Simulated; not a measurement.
# BaSrZr2O6: a trial structure relaxed, part 2 of 3

Aim: relax BaSrZr2O6 from this start, structure listed in a database for this formula (P4/mmm, No. 123), and see where it ends.

DFT r2SCAN, scalar-relativistic, plane waves, PAW.

### 3 A loose first relaxation

input.yaml

```yaml
crystal:
  lattice:
    - [4.22640983, 0.0, 0.0]
    - [0.0, 4.22640983, 0.0]
    - [0.0, 0.0, 8.45195179]
  atoms:
    - { symbol: Ba, position: [0.5, 0.5, 0.0] }
    - { symbol: Sr, position: [0.5, 0.5, 0.5] }
    - { symbol: Zr, position: [0.0, 0.0, 0.74689508] }
    - { symbol: Zr, position: [0.0, 0.0, 0.25310492] }
    - { symbol: O, position: [0.5, 0.0, 0.74436961] }
    - { symbol: O, position: [0.5, 0.0, 0.25563039] }
    - { symbol: O, position: [0.0, 0.0, 0.5] }
    - { symbol: O, position: [0.0, 0.0, 0.0] }
    - { symbol: O, position: [0.0, 0.5, 0.74436961] }
    - { symbol: O, position: [0.0, 0.5, 0.25563039] }
basis:
  ecutwfc: 500
kpoints:
  mp_grid: { grid: [4, 4, 2] }
hamiltonian:
  xc: r2scan
scf:
  occupations: { method: gaussian, width: 0.1 }
  lower_state_search: "off"
output:
  forces: true
  stress: true
  eigenvalues: true
relax:
  adjacent_minimum: "off"
  f_tol: 0.04
  max_steps: 70
  cell: { stress_tol: 0.4 }
```

Started as:

```sh
$ dft run input.yaml --threads 1 --pin off --max-ram 2560MiB --backend cpu --events-out ev --progress --plain --runs-dir out
```

The program printed:

```text
Warning: RAYON_NUM_THREADS=1 ignored (pool sized by the plan → 1); use --threads N
Engine: dft, aarch64-unknown-linux-gnu
Pseudopotentials: kind: paw
Pseudopotential: Ba, paw, valence charge 10, recommended cutoff 500 eV (meta_gga), Ba.paw
Pseudopotential: Sr, paw, valence charge 10, recommended cutoff 500 eV (meta_gga), Sr.paw
Pseudopotential: Zr, paw, valence charge 12, recommended cutoff 500 eV (meta_gga), Zr.paw
Pseudopotential: O, paw, valence charge 6, recommended cutoff 500 eV (meta_gga), O.paw
Functional definition: r2SCAN
  parameter k0 = 0.174
  parameter k1 = 0.065
  parameter a1 = 4.9479
  exchange = r2scan_x(k0 = k0, k1 = k1, a1 = a1)
  correlation = r2scan_c
Crystal: 10 atoms, lattice volume = 150.973 Å³
Basis set: ecut = 500 eV, 3871 PW (Γ), exchange–correlation on 128×128×256 points (64 copies of the dense FFT grid, shifted against one another)
Bands: 50, of which v1, the nominal top of the filled ones, is band 40 counted from 1 (39 counted from 0)
Symmetry: 16 space group operations
Space group: P4/mmm (ITA 123), of the structure as read, at distance tolerance 5.3e-5 Å
k-points: 12 of 32
Non-local potential: Ba, projectors of the file, l = 0: 3, l = 1: 2, l = 2: 2, l = 3: 2
Non-local potential: Sr, projectors of the file, l = 0: 3, l = 1: 2, l = 2: 2
Non-local potential: Zr, projectors of the file, l = 0: 3, l = 1: 2, l = 2: 2, l = 3: 2
Non-local potential: O, projectors of the file, l = 0: 2, l = 1: 2, l = 2: 1
PAW form: soft (Blöchl's): semilocal exchange-correlation on the pseudo side does not see the compensation charge
PAW frozen core: Ba, regenerated for the run's functional (the file was generated under x = pbe(κ = 0.804, μ = 0.2195149727645171), c = pbe(β = 0.06672455060314922))
PAW frozen core: Sr, regenerated for the run's functional (the file was generated under x = pbe(κ = 0.804, μ = 0.2195149727645171), c = pbe(β = 0.06672455060314922))
PAW frozen core: Zr, regenerated for the run's functional (the file was generated under x = pbe(κ = 0.804, μ = 0.2195149727645171), c = pbe(β = 0.06672455060314922))
PAW frozen core: O, regenerated for the run's functional (the file was generated under x = pbe(κ = 0.804, μ = 0.2195149727645171), c = pbe(β = 0.06672455060314922))
PAW one-centre angular grid: Ba, 302 points (default); XC on 160 Gauss nodes
PAW one-centre angular grid: Sr, 302 points (default); XC on 160 Gauss nodes
PAW one-centre angular grid: Zr, 590 points (default); XC on 160 Gauss nodes
PAW one-centre angular grid: O, 302 points (default); XC on 160 Gauss nodes
Initial density: superposition of atomic densities (neutral atoms: chi_scale 0, normalization atom), corrected by the library's trained network
Initial wavefunctions: pseudopotential atomic-orbital guess
Functional: x = r2scan, c = r2scan; τ floored in thin density (d = 2e-4 eV/Å³)
SCF iter   1: F=-21340.984946 eV  HF=-21340.936870 eV  |F-HF|=4.81e-2  |Δ(HF+E_count)|=         —  Δρ=1.15e-2  dr2=2.65e-1  dr2_τ=4.27e-1  ethr=1.77e-3  ⟨swp⟩=10.8  Hψ=2901  notcnv=0
preconditioner: auto → Resta (q_TF=auto, 2.454 Å⁻¹)  ε∞=3.3  [insulator: Δε(μ)=4.009 eV  Ē_g=17.073 eV  σ=0.100 eV  W_gap=1.00  n_scr=38 (ndim 8)  ℏωp=26.0 eV  f_vac=0.002  D(μ)=0.00/eV (n_scr^D=0)  ε∞_Penn≈3.3]
SCF iter   2: F=-21341.126156 eV  HF=-21341.132641 eV  |F-HF|=6.49e-3  |Δ(HF+E_count)|=   1.96e-1  Δρ=5.80e-3  dr2=1.99e-2  dr2_τ=1.14e-2  ethr=3.31e-4  ⟨swp⟩=2.7  Hψ=1184  notcnv=0  defer=53
SCF iter   3: F=-21341.128674 eV  HF=-21341.130593 eV  |F-HF|=1.92e-3  |Δ(HF+E_count)|=   2.05e-3  Δρ=2.43e-3  dr2=5.55e-3  dr2_τ=5.70e-4  ethr=2.49e-5  ⟨swp⟩=2.6  Hψ=1025  notcnv=0  defer=53
SCF iter   4: F=-21341.129731 eV  HF=-21341.129734 eV  |F-HF|=2.83e-6  |Δ(HF+E_count)|=   8.59e-4  Δρ=3.87e-4  dr2=1.31e-4  dr2_τ=2.13e-5  ethr=6.94e-6  ⟨swp⟩=2.2  Hψ=992  notcnv=0  defer=53
SCF iter   5: F=-21341.129770 eV  HF=-21341.129776 eV  |F-HF|=5.58e-6  |Δ(HF+E_count)|=   4.14e-5  Δρ=9.27e-5  dr2=1.24e-5  dr2_τ=1.36e-6  ethr=1.64e-7  ⟨swp⟩=2.2  Hψ=1008  notcnv=0  defer=53
SCF iter   6: F=-21341.130042 eV  HF=-21341.130046 eV  |F-HF|=3.41e-6  |Δ(HF+E_count)|=   2.70e-4  Δρ=5.86e-5  dr2=4.38e-6  dr2_τ=5.93e-7  ethr=1.54e-8  ⟨swp⟩=2.0  Hψ=907  notcnv=0  defer=53
SCF iter   7: F=-21341.130045 eV  HF=-21341.130045 eV  |F-HF|=4.55e-8  |Δ(HF+E_count)|=   6.44e-7  Δρ=1.09e-5  dr2=1.66e-7  dr2_τ=2.66e-8  ethr=5.48e-9  ⟨swp⟩=2.0  Hψ=890  notcnv=0  defer=53
SCF iter   8: F=-21341.130045 eV  HF=-21341.130045 eV  |F-HF|=3.89e-10  |Δ(HF+E_count)|=   2.65e-8  Δρ=2.05e-6  dr2=6.52e-9  dr2_τ=7.44e-10  ethr=1.25e-10  ⟨swp⟩=13.3  Hψ=3149  notcnv=0
SCF 1 converged in 8 iterations: F = -21341.130045 eV  dr2 = 6.52e-9
relax step   1: F+E_penalty+E_count = -21341.13004490 eV  Δ(F+E_penalty+E_count) = +0.000e0 eV  max|allowed force component| = 2.661e-2 eV/Å  Δτ_max = 0.0000 Å  P = -5.450 GPa  Ω = 150.973 Å³  (8 SCF iters, dr2 threshold 1.00e-7 eV, accepted)
Crystal: 10 atoms, lattice volume = 142.740 Å³
Basis set: ecut = 500 eV, 3639 PW (Γ), exchange–correlation on 128×128×256 points (64 copies of the dense FFT grid, shifted against one another)
Initial density: handed on by an earlier stage of this run
Initial wavefunctions: those handed on with the density
iter 1 solved again at ethr=3.91e-5 eV; its pass at ethr=3.10e-3 eV (dr2=3.13e-2 eV) is discarded
SCF iter   1: F=-21341.176517 eV  HF=-21341.028004 eV  |F-HF|=1.49e-1  |Δ(HF+E_count)|=         —  Δρ=5.03e-3  dr2=3.17e-2  dr2_τ=2.08e-1  ethr=3.91e-5  ⟨swp⟩=1.6  Hψ=3355  notcnv=0
preconditioner: auto → Resta (q_TF=auto, 2.477 Å⁻¹)  ε∞=3.4  [insulator: Δε(μ)=3.817 eV  Ē_g=17.257 eV  σ=0.100 eV  W_gap=1.00  n_scr=38 (ndim 8)  ℏωp=26.7 eV  f_vac=0.000  D(μ)=0.00/eV (n_scr^D=0)  ε∞_Penn≈3.4]
SCF iter   2: F=-21341.195021 eV  HF=-21341.196512 eV  |F-HF|=1.49e-3  |Δ(HF+E_count)|=   1.69e-1  Δρ=2.18e-3  dr2=5.27e-3  dr2_τ=4.83e-4  ethr=3.91e-5  ⟨swp⟩=2.6  Hψ=1255  notcnv=0
SCF iter   3: F=-21341.196265 eV  HF=-21341.196277 eV  |F-HF|=1.17e-5  |Δ(HF+E_count)|=   2.35e-4  Δρ=6.53e-4  dr2=4.24e-4  dr2_τ=6.80e-5  ethr=6.58e-6  ⟨swp⟩=2.2  Hψ=974  notcnv=0
SCF iter   4: F=-21341.196581 eV  HF=-21341.196612 eV  |F-HF|=3.14e-5  |Δ(HF+E_count)|=   3.35e-4  Δρ=2.49e-4  dr2=6.76e-5  dr2_τ=1.13e-5  ethr=5.30e-7  ⟨swp⟩=2.0  Hψ=947  notcnv=0
SCF iter   5: F=-21341.196611 eV  HF=-21341.196612 eV  |F-HF|=1.39e-6  |Δ(HF+E_count)|=   3.84e-7  Δρ=8.77e-5  dr2=7.53e-6  dr2_τ=1.57e-6  ethr=8.44e-8  ⟨swp⟩=2.0  Hψ=940  notcnv=0
SCF iter   6: F=-21341.196614 eV  HF=-21341.196614 eV  |F-HF|=6.62e-8  |Δ(HF+E_count)|=   1.51e-6  Δρ=2.06e-5  dr2=4.47e-7  dr2_τ=5.40e-8  ethr=1.25e-9  ⟨swp⟩=9.5  Hψ=3006  notcnv=0
SCF 2 converged in 6 iterations: F = -21341.196614 eV  dr2 = 4.47e-7
relax step   2: F+E_penalty+E_count = -21341.19661387 eV  Δ(F+E_penalty+E_count) = -6.657e-2 eV  max|allowed force component| = 6.724e-2 eV/Å  Δτ_max = 0.0083 Å  P = +3.455 GPa  Ω = 142.740 Å³  energy of the carried Pulay correction = +3.662e-3 eV  (6 SCF iters, dr2 threshold 1.00e-6 eV, accepted)
Crystal: 10 atoms, lattice volume = 145.827 Å³
Basis set: ecut = 500 eV, 3703 PW (Γ), exchange–correlation on 128×128×256 points (64 copies of the dense FFT grid, shifted against one another)
iter 1 solved again at ethr=6.49e-6 eV; its pass at ethr=3.10e-3 eV (dr2=5.19e-3 eV) is discarded
SCF iter   1: F=-21341.222888 eV  HF=-21341.195279 eV  |F-HF|=2.76e-2  |Δ(HF+E_count)|=         —  Δρ=1.95e-3  dr2=5.17e-3  dr2_τ=3.08e-2  ethr=6.49e-6  ⟨swp⟩=1.6  Hψ=3011  notcnv=0
preconditioner: auto → Resta (q_TF=auto, 2.469 Å⁻¹)  ε∞=3.4  [insulator: Δε(μ)=3.806 eV  Ē_g=17.099 eV  σ=0.100 eV  W_gap=1.00  n_scr=38 (ndim 8)  ℏωp=26.5 eV  f_vac=0.002  D(μ)=0.00/eV (n_scr^D=0)  ε∞_Penn≈3.4]
SCF iter   2: F=-21341.225587 eV  HF=-21341.225903 eV  |F-HF|=3.16e-4  |Δ(HF+E_count)|=   3.06e-2  Δρ=8.61e-4  dr2=8.83e-4  dr2_τ=6.89e-5  ethr=6.46e-6  ⟨swp⟩=2.1  Hψ=1214  notcnv=0
SCF iter   3: F=-21341.226067 eV  HF=-21341.226076 eV  |F-HF|=9.48e-6  |Δ(HF+E_count)|=   1.73e-4  Δρ=2.60e-4  dr2=6.73e-5  dr2_τ=1.16e-5  ethr=1.10e-6  ⟨swp⟩=2.2  Hψ=929  notcnv=0
SCF iter   4: F=-21341.226076 eV  HF=-21341.226089 eV  |F-HF|=1.30e-5  |Δ(HF+E_count)|=   1.33e-5  Δρ=1.30e-4  dr2=2.12e-5  dr2_τ=3.51e-6  ethr=8.41e-8  ⟨swp⟩=2.0  Hψ=942  notcnv=0
SCF iter   5: F=-21341.226088 eV  HF=-21341.226087 eV  |F-HF|=4.09e-7  |Δ(HF+E_count)|=   2.10e-6  Δρ=3.61e-5  dr2=1.17e-6  dr2_τ=1.93e-7  ethr=2.65e-8  ⟨swp⟩=2.0  Hψ=940  notcnv=0
SCF iter   6: F=-21341.226088 eV  HF=-21341.226088 eV  |F-HF|=2.20e-8  |Δ(HF+E_count)|=   6.14e-7  Δρ=6.48e-6  dr2=3.50e-8  dr2_τ=4.09e-9  ethr=1.25e-9  ⟨swp⟩=7.7  Hψ=2733  notcnv=0
SCF 3 converged in 6 iterations: F = -21341.226088 eV  dr2 = 3.50e-8
relax step   3: F+E_penalty+E_count = -21341.22608789 eV  Δ(F+E_penalty+E_count) = -2.947e-2 eV  max|allowed force component| = 4.615e-2 eV/Å  Δτ_max = 0.0020 Å  P = -0.204 GPa  Ω = 145.827 Å³  energy of the carried Pulay correction = +2.265e-3 eV  (6 SCF iters, dr2 threshold 1.00e-6 eV, accepted)
Crystal: 10 atoms, lattice volume = 145.659 Å³
Basis set: ecut = 500 eV, 3679 PW (Γ), exchange–correlation on 128×128×256 points (64 copies of the dense FFT grid, shifted against one another)
iter 1 solved again at ethr=3.44e-8 eV; its pass at ethr=3.10e-3 eV (dr2=2.75e-5 eV) is discarded
SCF iter   1: F=-21341.226296 eV  HF=-21341.226212 eV  |F-HF|=8.36e-5  |Δ(HF+E_count)|=         —  Δρ=1.50e-4  dr2=2.54e-5  dr2_τ=3.46e-4  ethr=3.44e-8  ⟨swp⟩=2.8  Hψ=2857  notcnv=0
preconditioner: auto → Resta (q_TF=auto, 2.469 Å⁻¹)  ε∞=3.4  [insulator: Δε(μ)=3.804 eV  Ē_g=17.126 eV  σ=0.100 eV  W_gap=1.00  n_scr=38 (ndim 8)  ℏωp=26.5 eV  f_vac=0.001  D(μ)=0.00/eV (n_scr^D=0)  ε∞_Penn≈3.4]
SCF iter   2: F=-21341.226309 eV  HF=-21341.226311 eV  |F-HF|=2.02e-6  |Δ(HF+E_count)|=   9.84e-5  Δρ=7.15e-5  dr2=5.22e-6  dr2_τ=4.47e-7  ethr=3.17e-8  ⟨swp⟩=2.0  Hψ=1080  notcnv=0
SCF iter   3: F=-21341.226310 eV  HF=-21341.226310 eV  |F-HF|=2.17e-7  |Δ(HF+E_count)|=   4.84e-7  Δρ=1.95e-5  dr2=4.54e-7  dr2_τ=7.65e-8  ethr=6.52e-9  ⟨swp⟩=2.0  Hψ=916  notcnv=0
SCF iter   4: F=-21341.226310 eV  HF=-21341.226310 eV  |F-HF|=4.33e-8  |Δ(HF+E_count)|=   2.08e-8  Δρ=9.41e-6  dr2=9.36e-8  dr2_τ=1.74e-8  ethr=1.66e-10  ⟨swp⟩=8.0  Hψ=2722  notcnv=0
SCF 4 converged in 4 iterations: F = -21341.226310 eV  dr2 = 9.36e-8
relax step   4: F+E_penalty+E_count = -21341.22631021 eV  Δ(F+E_penalty+E_count) = -2.223e-4 eV  max|allowed force component| = 6.217e-3 eV/Å  Δτ_max = 0.0011 Å  P = -0.008 GPa  Ω = 145.659 Å³  energy of the carried Pulay correction = +2.340e-3 eV  (4 SCF iters, dr2 threshold 1.33e-7 eV, accepted)
Initial wavefunctions: pseudopotential atomic-orbital guess (no wavefunctions were taken with the density)
iter 1 solved again at ethr=6.18e-7 eV; its pass at ethr=3.10e-3 eV (dr2=4.94e-4 eV) is discarded
SCF iter   1: F=-21341.223495 eV  HF=-21341.223491 eV  |F-HF|=3.87e-6  |Δ(HF+E_count)|=         —  Δρ=1.12e-4  dr2=1.81e-6  dr2_τ=1.05e-5  ethr=6.18e-7  ⟨swp⟩=3.5  Hψ=4759  notcnv=0
preconditioner: auto → Resta (q_TF=auto, 2.469 Å⁻¹)  ε∞=3.4  [insulator: Δε(μ)=3.804 eV  Ē_g=17.125 eV  σ=0.100 eV  W_gap=1.00  n_scr=38 (ndim 8)  ℏωp=26.5 eV  f_vac=0.001  D(μ)=0.00/eV (n_scr^D=0)  ε∞_Penn≈3.4]
SCF iter   2: F=-21341.223752 eV  HF=-21341.223751 eV  |F-HF|=8.81e-7  |Δ(HF+E_count)|=   2.60e-4  Δρ=5.84e-5  dr2=5.33e-7  dr2_τ=6.65e-7  ethr=2.26e-9  ⟨swp⟩=2.4  Hψ=1137  notcnv=0
SCF iter   3: F=-21341.223752 eV  HF=-21341.223752 eV  |F-HF|=1.68e-7  |Δ(HF+E_count)|=   9.91e-7  Δρ=1.46e-5  dr2=2.13e-7  dr2_τ=5.09e-8  ethr=6.67e-10  ⟨swp⟩=2.0  Hψ=989  notcnv=0
SCF iter   4: F=-21341.223752 eV  HF=-21341.223752 eV  |F-HF|=1.22e-9  |Δ(HF+E_count)|=   3.76e-8  Δρ=1.64e-6  dr2=3.15e-9  dr2_τ=7.76e-10  ethr=8.00e-12  ⟨swp⟩=8.0  Hψ=3449  notcnv=0
SCF 5 converged in 4 iterations: F = -21341.223752 eV  dr2 = 3.15e-9
relax step   5: F+E_penalty+E_count = -21341.22375172 eV  Δ(F+E_penalty+E_count) = +2.558e-3 eV  max|allowed force component| = 6.327e-3 eV/Å  Δτ_max = 0.0000 Å  P = +0.003 GPa  Ω = 145.659 Å³  stress off target by 5.56e-3 GPa  SCF on the basis re-selected at this cell (its energy is not comparable with the rows above)  (4 SCF iters)
basis re-selected at this cell: Δ(F+E_penalty+E_count) = +2.558e-3 eV, ΔP = +0.011 GPa vs the last step (what re-selecting the basis moved, of the pressure what is left beyond the Pulay correction that the steps carried, after the strain that the cell walked since its last selection, with what the two solves' SCF thresholds leave and, on support functions, any second-order correction that the steps lacked; it is no measure of the basis error at this ecutwfc). This SCF's stress stands 5.56e-3 GPa from its target on what of the cell is left free (relax.cell.stress_tol is 4.00e-1 GPa) and its largest allowed force component is 6.33e-3 eV/Å (relax.f_tol is 4.00e-2 eV/Å): within both
SCF converged after 4 iterations
Free energy (F): -21341.223752 eV
Harris-Foulkes:  -21341.223752 eV  (|F-HF|=1.22e-9)
Internal energy: -21341.223752 eV  (E = F + TS)
E sigma→0 (E₀):  -21341.223752 eV
Fermi energy:    10.975358 eV
--- Per-component energies (eV) ---
  E_band       = -328.731631
  E_kinetic    = 2147.312912
  E_local      = -4254.055488  (includes V_loc(G=0)·N_el)
  E_nonlocal   = 689.512025
  E_hartree    = 1427.826736
  E_xc         = -1082.138814
  E_vxc        = -1395.125442  (∫ρ·V_xc dr)
  E_paw        = -14865.407359  (= ΣΔE_a)
  E_vpaw       = -455.117644  (= ΣTr[D̂ρ^β])
  E_aug_tail   = 0.006232  (compensation charges beyond the density's cutoff)
  E_vtau       = 83.082361  (kinetic-family band-sum trace: ∫τ·v_τ [+ j·A + Jᵃ·Aᵃ] dr)
  E_ewald      = -5403.683247
  E_core_change = -0.596749  (= ΣΔE_core)
  E_smearing   = -0.000000  (= −TS)
  E_closure    = 0.000000  (closes the sum)
  Σ components = -21341.223752   (vs F -21341.223752, Δ=0.00e0)
--- Forces (eV/Å), atoms counted from 1 ---
  atom   1  Ba    -0.00000000     0.00000000     0.00000000
  atom   2  Sr    -0.00000000    -0.00000000     0.00000000
  atom   3  Zr    -0.00000000    -0.00000000    -0.00519398
  atom   4  Zr     0.00000000     0.00000000     0.00519398
  atom   5  O      0.00000000    -0.00000000    -0.00632734
  atom   6  O     -0.00000000     0.00000000     0.00632734
  atom   7  O      0.00000000    -0.00000000     0.00000000
  atom   8  O     -0.00000000     0.00000000     0.00000000
  atom   9  O     -0.00000000     0.00000000    -0.00632734
  atom  10  O      0.00000000    -0.00000000     0.00632734
  max |Σ_I F_I| component: 5.20e-18 eV/Å
--- Stress (GPa, compression-positive) ---
        0.005556       0.000000       0.000000
        0.000000       0.005556      -0.000000
        0.000000      -0.000000      -0.002131
  P = ⅓ Tr σ = 0.0030 GPa (0.030 kbar)
--- Band table (eV; the first three rows and the last of 12) ---
  k-point 0: bands = ["-39.3729", "-39.3691", "-25.2832", "-17.2202", "-16.8330", "-16.8299", "-16.8269", "-16.8269", "-16.8192", "-16.8192", "-8.5662", "-8.3610", "-8.0556", "-8.0547", "-8.0347", "-7.0107", "-6.6147", "-6.6147", "-6.4209", "-1.6464", "-1.6464", "-1.6145", "5.2949", "7.0792", "7.0792", "7.1297", "7.1968", "7.1968", "7.4330", "7.4376", "7.5402", "7.5402", "8.0462", "8.0462", "8.0475", "8.6017", "8.6017", "8.7900", "8.7917", "8.7917", "12.8773", "12.8773", "12.8811", "13.2686", "14.3757", "14.4435", "15.0472", "15.3693", "15.3693", "16.2204"]
  k-point 1: bands = ["-39.3713", "-39.3706", "-25.2832", "-17.1141", "-17.0066", "-16.8236", "-16.8236", "-16.8224", "-16.8224", "-16.7720", "-8.4727", "-8.3980", "-8.0474", "-8.0429", "-7.5935", "-7.5850", "-6.6146", "-6.6146", "-6.4071", "-1.6466", "-1.6466", "-1.6173", "6.4492", "6.5808", "7.1033", "7.1033", "7.4277", "7.4277", "7.6022", "7.6292", "7.6292", "7.6305", "7.6305", "7.6839", "7.7062", "7.7355", "8.6636", "8.6636", "8.6761", "8.6761", "13.0503", "13.0675", "14.0378", "14.0378", "14.0682", "14.0682", "14.8962", "15.1108", "15.4063", "15.6276"]
  k-point 2: bands = ["-39.3710", "-39.3672", "-25.2794", "-17.1884", "-17.0317", "-16.9747", "-16.8261", "-16.8231", "-16.8157", "-16.7858", "-8.4321", "-8.3154", "-8.0455", "-7.7159", "-7.5965", "-7.1577", "-6.6052", "-6.4347", "-6.4085", "-1.6601", "-1.6493", "-1.5970", "5.2756", "5.7531", "6.5129", "6.5252", "6.9057", "6.9635", "7.2810", "7.3229", "7.5967", "7.6056", "7.6090", "7.6628", "7.7179", "7.8622", "8.3850", "8.5818", "8.6715", "8.6716", "13.0551", "14.0460", "14.0555", "14.3099", "15.1777", "15.2597", "15.3579", "15.5738", "16.2614", "16.8548"]
  k-point 11: bands = ["-39.3638", "-39.3631", "-25.2679", "-17.1156", "-17.1156", "-17.1140", "-17.1140", "-16.9931", "-16.9482", "-16.8369", "-7.6340", "-7.5928", "-7.3255", "-7.3255", "-7.0614", "-7.0614", "-6.6726", "-6.4007", "-6.4007", "-2.0038", "-2.0038", "-1.8400", "5.1857", "5.1884", "5.3882", "5.3901", "5.5097", "5.7532", "5.9956", "5.9956", "6.6563", "6.6563", "6.6782", "6.7233", "8.5443", "8.5443", "8.5727", "8.5727", "9.0323", "9.0513", "15.5378", "15.5378", "15.8051", "15.8051", "15.9411", "16.2149", "16.4471", "16.5033", "17.2412", "17.2412"]
--- Relaxed structure (4 steps of the walk, 4 accepted, 1 SCFs on fresh bases) ---
  F+E_penalty+E_count = -21341.22375172 eV   max|allowed force component| = 6.327e-3 eV/Å   (the final SCF, on the basis selected at the relaxed cell)
  cell:  # Å, volume = 145.6585 Å³
    - [4.176204659709538, 1.7197469198776889e-34, 1.375797535902151e-33]
    - [1.91082991097521e-35, 4.176204659709538, 3.82165982195042e-35]
    - [2.751312559351533e-33, 7.642534887087592e-35, 8.351652700722582]
  atoms:
    - { symbol: Ba, position: [0.5, 0.5, -1.8229445621456727e-34] }
    - { symbol: Sr, position: [0.5, 0.5, 0.5] }
    - { symbol: Zr, position: [4.621326084618469e-33, 6.764761788220591e-34, 0.7467431276451468] }
    - { symbol: Zr, position: [4.994421739179505e-33, 6.764761788220591e-34, 0.25325687235485317] }
    - { symbol: O, position: [0.5, -7.817297382409238e-34, 0.7435085431477622] }
    - { symbol: O, position: [0.5, -7.817297382409238e-34, 0.2564914568522376] }
    - { symbol: O, position: [6.788976681896823e-33, 6.850648550303463e-34, 0.5] }
    - { symbol: O, position: [7.608441525574378e-33, 6.651729469209971e-34, -2.8483508783526136e-36] }
    - { symbol: O, position: [-2.9781838295868452e-33, 0.5, 0.7435085431477622] }
    - { symbol: O, position: [-2.4585911694419666e-33, 0.5, 0.2564914568522376] }
```

Wall time 2 min (1 thread of Arm Neoverse N1, shared host); peak memory 0.74 GiB.

Relaxation path:

| step | E - E(step 1) (eV/cell) | largest force component (eV/Å) | pressure (GPa) | volume (Å³) |
| --- | --- | --- | --- | --- |
| 1 | 0.0000 | 0.0266 | -5.45 | 150.97 |
| 2 | -0.0666 | 0.0672 | 3.45 | 142.74 |
| 3 | -0.0960 | 0.0462 | -0.20 | 145.83 |
| 4 | -0.0963 | 0.0062 | -0.01 | 145.66 |
| 5 | -0.0937 | 0.0063 | 0.00 | 145.66 |

Step 1 is the start. Step 5 repeats the geometry before it on a plane-wave basis chosen anew for that cell, so its energy need not be comparable with the rows above.

|  | before | after | change |
| --- | --- | --- | --- |
| a (Å) | 4.226 | 4.176 | -1.2 % |
| b (Å) | 4.226 | 4.176 | -1.2 % |
| c (Å) | 8.452 | 8.352 | -1.2 % |
| volume (Å³/atom) | 15.10 | 14.57 | -3.5 % |
| shortest distance (Å) | 2.087 | 2.061 | -1.2 % |
| space group (0.01 Å) | P4/mmm | P4/mmm | same |

The run keeps the 16 symmetry operations of the start, so it could not have lowered the symmetry.

(Part 2 of 3 ends here.)
